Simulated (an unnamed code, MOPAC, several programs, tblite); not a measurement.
Energy against volume for a 9-atom cell of Rb2SnCl6 started from a crystallographic database, at fixed shape and fractional coordinates, computed by several methods (PBE and r2SCAN, where shown, with plane waves in the unnamed code); the cell shown is that of r2SCAN. With free coordinates or axes held, a curve is too stiff, and on another method's shape its minimum isn't the method's own volume. It is cubic, Fm-3m (No. 225); conventional cell a = 10.187 Å, 29.36 Å³ an atom. Rb is surrounded by 12 Cl at 3.60 Å; Sn is surrounded by 6 Cl at 2.45 Å; Cl is surrounded by 1 Sn at 2.45 Å and 4 Rb at 3.60 Å. The values are computed, spin-unpolarised, and not measurements. Energies count from each curve's lowest point; fits are third-order Birch-Murnaghan.

Space group Fm-3m (No. 225). a = 10.187 Å, b = 10.187 Å, c = 10.187 Å, α = 90.00°, β = 90.00°, γ = 90.00°
```tsv
atom	site	symmetry	x	y	z
Rb	8c	-43m	0.2500	0.7500	0.7500
Sn	4a	m-3m	0.0000	0.0000	0.0000
Cl	24e	4m.m	0.2403	0.0000	0.0000
```

Task: r2SCAN, on the shape of its own relaxed cell, gives
```
V (Å³/atom)  E (meV/atom)
     27.601         13.09
     28.482          2.99
     29.362          0.00
     30.243          2.98
     31.124         10.94
```
What equilibrium volume and bulk modulus follow?

Result: V₀ = 29.34 Å³ an atom and B₀ = 36 GPa.

GFN2-xTB (tblite), on the shape of the cell shown, as a cluster of 36 atoms at the zone centre:
```
V (Å³/atom)  E (meV/atom)
     25.839         80.70
     27.601         36.31
     29.362         11.24
     31.124          0.22
     32.886          0.00
```
The lowest point is an end point, so the minimum isn't bracketed.

Task: PBE, on the shape of its own relaxed cell, gives
```csv
V (Å³/atom),E (meV/atom)
29.726,11.78
30.675,2.80
31.624,0.00
32.573,2.36
33.521,9.04
```
What equilibrium volume and bulk modulus follow?

Result: V₀ = 31.64 Å³ an atom and B₀ = 29 GPa.

light PBE (260 eV, its own mesh), on the shape of the cell shown:
```csv
V (Å³/atom),E (meV/atom)
27.013,57.49
28.188,25.16
29.362,7.49
30.537,2.65
31.711,0.00
32.886,14.86
```
The points scatter about a smooth fit, as a low cutoff and a light mesh can make them, so no fit is quoted.

PM7 (MOPAC), on the shape of the cell shown, as a cluster of 36 atoms at the zone centre:
```tsv
V (Å³/atom)	E (meV/atom)
25.839	171.99
27.601	55.16
29.362	4.26
31.124	0.00
32.886	27.80
```
V₀ = 30.43 Å³ an atom and B₀ = 58 GPa.

Wall-clock times, where recorded: PBE single point in the unnamed code (11 runs, 9 atoms), 0.82 to 3.9 s each on 2 threads; r2SCAN single point in the unnamed code (5 runs, 9 atoms), 8.9 to 9.3 s each on 2 threads. They ran on Arm Neoverse V1. Each time covers all that its run computed. The hosts were shared with other jobs. The unnamed code was a development build.
